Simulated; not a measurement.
# Be2AlI: a trial structure relaxed, part 2 of 2

Aim: relax a trial structure of Be2AlI and see where it ends.

DFT PBE, scalar-relativistic, plane waves, PAW. Earlier steps stand in the parts before.

## Step 4: Another rough relaxation

The end of the coarse run is made exact in the group found at a tolerance of 0.06 Å and reduced to its primitive cell.

input.yaml

```yaml
crystal:
  lattice:
    - [3.5884313244, 0.0, 0.0]
    - [0.0, 3.5884313244, 0.0]
    - [0.0, 0.0, 6.6621602122]
  atoms:
    - { symbol: Be, position: [0.5, 0.0, 0.7558910313] }
    - { symbol: Be, position: [0.0, 0.5, 0.2441089687] }
    - { symbol: Al, position: [0.5, 0.5, 0.0] }
    - { symbol: I, position: [0.0, 0.0, 0.5] }
basis:
  ecutwfc: 420
kpoints:
  mp_grid: { grid: [6, 6, 4] }
hamiltonian:
  xc: pbe
scf:
  occupations: { method: gaussian, width: 0.1 }
  lower_state_search: "off"
output:
  forces: true
  stress: true
  eigenvalues: true
relax:
  adjacent_minimum: "off"
  f_tol: 0.04
  max_steps: 70
  cell: { stress_tol: 0.4 }
```

Launch:

```bash
> dft run input.yaml --threads 1 --pin off --max-ram 2048MiB --backend cpu --events-out ev --progress --plain --runs-dir out
```

The program printed, shortened:

```text
[...]
relax step   3: F+E_penalty+E_count = -8233.70847577 eV  Δ(F+E_penalty+E_count) = +1.121e-4 eV  max|allowed force component| = 1.462e-2 eV/Å  Δτ_max = 0.0000 Å  P = +0.041 GPa  Ω = 84.753 Å³  stress off target by 3.43e-1 GPa  SCF on the basis re-selected at this cell (its energy is not [...]
SCF converged after 4 iterations
Free energy (F): -8233.708476 eV
[...]
E sigma→0 (E₀):  -8233.708475 eV
Entropy (-TS):   -0.000001 eV (-0.000 meV/atom)
Fermi energy:    6.305717 eV
[...]
--- Forces (eV/Å), atoms counted from 1 ---
  atom   1  Be    -0.00000000     0.00000000     0.01461620
  atom   2  Be    -0.00000000     0.00000000    -0.01461620
  atom   3  Al     0.00000000    -0.00000000     0.00000000
  atom   4  I      0.00000000    -0.00000000     0.00000000
[...]
--- Stress (GPa, compression-positive) ---
[...]
  P = ⅓ Tr σ = 0.0411 GPa (0.411 kbar)
--- Band table (eV; the first three rows and the last of 30) ---
  k-point 0: bands = ["-40.8256", "-40.8139", "-40.8139", "-40.7893", "-40.7737", "-9.4874", "-0.9215", "-0.3368", "3.0352", "3.0352", "5.4598", "7.9884", "8.9257", "9.1381", "9.1381", "9.8499"]
[...]
--- Relaxed structure (2 steps of the walk, 2 accepted, 1 SCFs on fresh bases) ---
  F+E_penalty+E_count = -8233.70847577 eV   max|allowed force component| = 1.462e-2 eV/Å   (the final SCF, on the basis selected at the relaxed cell)
  cell:  # Å, volume = 84.7526 Å³
    - [3.540850818172671, 0.0, -5.422509975548394e-18]
    - [-6.268019407843233e-34, 3.540850818172671, 1.88040582235297e-33]
    - [-1.0067248595149429e-17, 3.491097841913927e-33, 6.759861993259313]
  atoms:
    - { symbol: Be, position: [0.5, 4.293642029689412e-34, 0.755272232384097] }
    - { symbol: Be, position: [-3.188674700280929e-20, 0.5, 0.24472776761590317] }
    - { symbol: Al, position: [0.5, 0.5, -9.62964972193618e-35] }
    - { symbol: I, position: [1.7333369499485123e-33, 4.293642029689412e-34, 0.5] }
```

Wall time 11 s (1 thread of Arm Neoverse V2, shared host); peak memory 0.36 GiB.

## Step 5: Full relaxation

The end of the coarse run is made exact in the group found at a tolerance of 0.06 Å and reduced to its primitive cell.

input.yaml

```yaml
crystal:
  lattice:
    - [3.5408508182, 0.0, 0.0]
    - [0.0, 3.5408508182, 0.0]
    - [0.0, 0.0, 6.7598619933]
  atoms:
    - { symbol: Be, position: [0.5, 0.0, 0.7552722324] }
    - { symbol: Be, position: [0.0, 0.5, 0.2447277676] }
    - { symbol: Al, position: [0.5, 0.5, 0.0] }
    - { symbol: I, position: [0.0, 0.0, 0.5] }
basis:
  ecutwfc: 420
kpoints:
  mp_grid: { grid: [14, 14, 8] }
hamiltonian:
  xc: pbe
scf:
  occupations: { method: gaussian, width: 0.1 }
output:
  forces: true
  stress: true
  eigenvalues: true
relax:
  adjacent_minimum: "off"
  f_tol: 0.01
  max_steps: 80
  cell: { stress_tol: 0.05 }
```

Launch:

```bash
> dft run input.yaml --threads 1 --pin off --max-ram 2048MiB --backend cpu --events-out ev --progress --plain --runs-dir out
```

The program printed, shortened:

```text
Warning: RAYON_NUM_THREADS=1 ignored (pool sized by the plan → 1); use --threads N
[...]
[... 5 set-up lines as earlier in the session ...]
[...]
Crystal: 4 atoms, lattice volume = 84.753 Å³
Basis set: ecut = 420 eV, 1643 PW (Γ), exchange–correlation on 48×48×96 points (8 copies of the dense FFT grid, shifted against one another)
Bands: 16, of which v1, the nominal top of the filled ones, is band 12 counted from 1 (11 counted from 0)
[... 1 set-up line as earlier in the session ...]
Space group: P-4m2 (ITA 115), of the structure as read, at distance tolerance 4.4e-5 Å
k-points: 180 of 1568 (time reversal used)
[...]
        0.000000      -0.000000       0.000490
  P = ⅓ Tr σ = -0.0013 GPa (-0.013 kbar)
--- Band table (eV; the first three rows and the last of 180) ---
  k-point 0: bands = ["-40.8470", "-40.8362", "-40.8362", "-40.8134", "-40.7985", "-9.4865", "-0.9097", "-0.3486", "2.9797", "2.9797", "5.4873", "7.9590", "8.8737", "9.0643", "9.0643", "9.7988"]
[...]
--- Relaxed structure (3 steps of the walk, 3 accepted, 1 SCFs on fresh bases) ---
  F+E_penalty+E_count = -8233.65027552 eV   max|allowed force component| = 3.400e-4 eV/Å   (the final SCF, on the basis selected at the relaxed cell)
  cell:  # Å, volume = 84.9087 Å³
    - [3.5525952617452563, -1.5524957464209568e-34, 3.1049914928419134e-33]
    - [-1.5524957464209568e-34, 3.5525952617452563, 0.0]
    - [5.927760038377401e-33, 0.0, 6.72760901158803]
  atoms:
    - { symbol: Be, position: [0.5, -5.509040103255209e-68, 0.7555206946322737] }
    - { symbol: Be, position: [1.5977570087274867e-34, 0.5, 0.24447930536772625] }
    - { symbol: Al, position: [0.5, 0.5, 3.20776422228769e-20] }
    - { symbol: I, position: [-2.345643268131843e-34, 0.0, 0.49999999999999994] }
```

It took 83 s on 1 thread of Arm Neoverse V2, shared host; peak memory 0.56 GiB.

Relaxation path:

| step | E - E(step 1) (eV/cell) | largest force component (eV/Å) | pressure (GPa) | volume (Å³) |
| --- | --- | --- | --- | --- |
| 1 | 0.0000 | 0.0182 | -0.02 | 84.75 |
| 2 | -0.0006 | 0.0115 | -0.01 | 85.01 |
| 3 | -0.0008 | 0.0003 | 0.00 | 84.91 |
| 4 | -0.0008 | 0.0003 | 0.00 | 84.91 |

Step 1 is the start. Step 4 repeats the geometry before it on a plane-wave basis chosen anew for that cell, so its energy need not be comparable with the rows above.

|  | before | after | change |
| --- | --- | --- | --- |
| a (Å) | 3.541 | 3.553 | +0.3 % |
| b (Å) | 3.541 | 3.553 | +0.3 % |
| c (Å) | 6.760 | 6.728 | -0.5 % |
| volume (Å³/atom) | 21.19 | 21.23 | +0.2 % |
| shortest distance (Å) | 2.423 | 2.421 | -0.1 % |
| space group (0.01 Å) | P-4m2 | P-4m2 | same |

The run keeps the 8 symmetry operations of the start, so it could not have lowered the symmetry.

## Step 6: Outcome

This closing draws on all 2 parts. Changes of volume or cell count from the first structure of part 1.

```
                              quantity                                                                      value
symmetry at the end (tolerance 0.05 Å)                                                space group P-4m2 (No. 115)
                     conventional cell  a = 3.553 Å, b = 3.553 Å, c = 6.728 Å, α = 90.00°, β = 90.00°, γ = 90.00°
                                volume                                                              21.23 Å³/atom
              energy over the elements                                                              +0.57 eV/atom
                       gap on the mesh                                                               none (metal)
```

The space group P-4m2 (No. 115) is kept, and the volume per atom grows by 8.1 % from the first guess. The formation energy is positive, so the separate elements lie lower. No finished test with a distortion of lower symmetry is shown, so the end may be a saddle point. The runs treat I without spin-orbit coupling. Spin polarisation is off in the runs that give these values; a magnetic solution could lie lower.
